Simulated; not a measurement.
This script for relaxations under a series of pressures of SrTl3, space group Pm-3m with the Python package of the program (0.2.0) holds a mistake.

`compress.py`:
```python
"""Volume and enthalpy of SrTl3 against pressure."""

import dft as az
import numpy as np
import pandas as pd

CUTOFF_EV = 420
FILLING = "methfessel_paxton"
FUNCTIONAL = "lda"

def edges_and_angles(cell):
    cell = np.asarray(cell)
    a, b, c = np.linalg.norm(cell, axis=1)
    cosines = cell[1] @ cell[2] / (b * c), cell[0] @ cell[2] / (a * c), cell[0] @ cell[1] / (a * b)
    return (a, b, c, *np.degrees(np.arccos(cosines)))


def main() -> None:
    lattice = az.Lattice.of(
        (4.944187, 0.0, 0.0),
        (0.0, 4.944187, 0.0),
        (0.0, 0.0, 4.944187),
    )
    sites = [
        ("Sr", (0.0, 0.0, 0.0)),
        ("Tl", (0.0, 0.5, 0.5)),
        ("Tl", (0.5, 0.0, 0.5)),
        ("Tl", (0.5, 0.5, 0.0)),
    ]
    cell = az.Crystal(lattice=lattice)
    for symbol, position in sites:
        cell = cell.atom(symbol, position)

    calc = (
        cell.calculation()
        .kpoints(5)
        .basis(CUTOFF_EV)
        .occupations(FILLING, width=100 * az.meV)
        .functional(FUNCTIONAL)
    )

    # H = F + PV, with 1 GPa A^3 = 1/160.21766 eV
    rows = []
    for pressure in [-2, 0, 2, 5, 10]:
        done = calc.relax(cell=True, pressure=pressure, force_tolerance=0.01, max_steps=30).run(threads=1)
        cell = done.lattice.cell_ang
        n_atoms = len(done.lattice.sites)
        volume = abs(np.linalg.det(cell)) / n_atoms
        enthalpy = done.report["total_energy"] / n_atoms + pressure * volume / 160.21766
        rows.append((pressure, volume, enthalpy, *edges_and_angles(cell)))
        print(f"{pressure} GPa done: {volume:.4f} A^3/atom")

    table = pd.DataFrame(rows, columns=["P_GPa", "V_A3_atom", "H_eV_atom", "a", "b", "c", "alpha", "beta", "gamma"])
    print(table.round(4).to_string(index=False))
    p, v = np.array([row[0] for row in rows], float), np.array([row[1] for row in rows])
    print("mean bulk modulus between rows (GPa):", np.round(-np.diff(p) / np.diff(np.log(v)), 1))


if __name__ == "__main__":
    main()
```

`python compress.py` gives:
```text
Traceback (most recent call last):
  File "compress.py", line 60, in <module>
    main()
    ~~~~^^
  File "compress.py", line 49, in main
    enthalpy = done.report["total_energy"] / n_atoms + pressure * volume / 160.21766
               ~~~~~~~~~~~^^^^^^^^^^^^^^^^
KeyError: 'total_energy'
```

Find the fault and give the corrected script.

The fault: the report has no such key (the free energy stands under free_energy_ev). Mended:

```diff
--- before
+++ after
@@ -48,3 +48,3 @@
         volume = abs(np.linalg.det(cell)) / n_atoms
-        enthalpy = done.report["total_energy"] / n_atoms + pressure * volume / 160.21766
+        enthalpy = done.report["free_energy_ev"] / n_atoms + pressure * volume / 160.21766
         rows.append((pressure, volume, enthalpy, *edges_and_angles(cell)))
```

With that change:

Output of `python compress.py`:
```text
-2 GPa done: 29.2863 A^3/atom
0 GPa done: 27.7348 A^3/atom
2 GPa done: 26.5712 A^3/atom
5 GPa done: 25.2402 A^3/atom
10 GPa done: 23.6650 A^3/atom
 P_GPa  V_A3_atom  H_eV_atom      a      b      c  alpha  beta  gamma
    -2    29.2863 -9221.7194 4.8930 4.8930 4.8930   90.0  90.0   90.0
     0    27.7348 -9221.3640 4.8050 4.8050 4.8050   90.0  90.0   90.0
     2    26.5712 -9221.0254 4.7369 4.7369 4.7369   90.0  90.0   90.0
     5    25.2402 -9220.5410 4.6564 4.6564 4.6564   90.0  90.0   90.0
    10    23.6650 -9219.7796 4.5575 4.5575 4.5575   90.0  90.0   90.0
mean bulk modulus between rows (GPa): [36.7 46.7 58.4 77.6]
```

What to keep in mind:
- Total energies depend on the potentials; only differences at equal settings carry meaning.
- At a fixed pressure a relaxation lowers the enthalpy F + PV, while F alone can rise.
- The mesh is modest for a metal, so energies can be off by several to tens of meV an atom and pressures by half a GPa or more; differences at equal mesh fare better.
- Spin-orbit coupling, which matters for elements this heavy, is left out.
- This cell is a computed structure, which may not be the phase found in nature.
- Symmetry holds the cell in this phase, whether or not it is the stable one at each pressure.
- It ran for 55 s on 1 thread of Arm Neoverse V1 (shared host), peak memory 0.46 GiB.
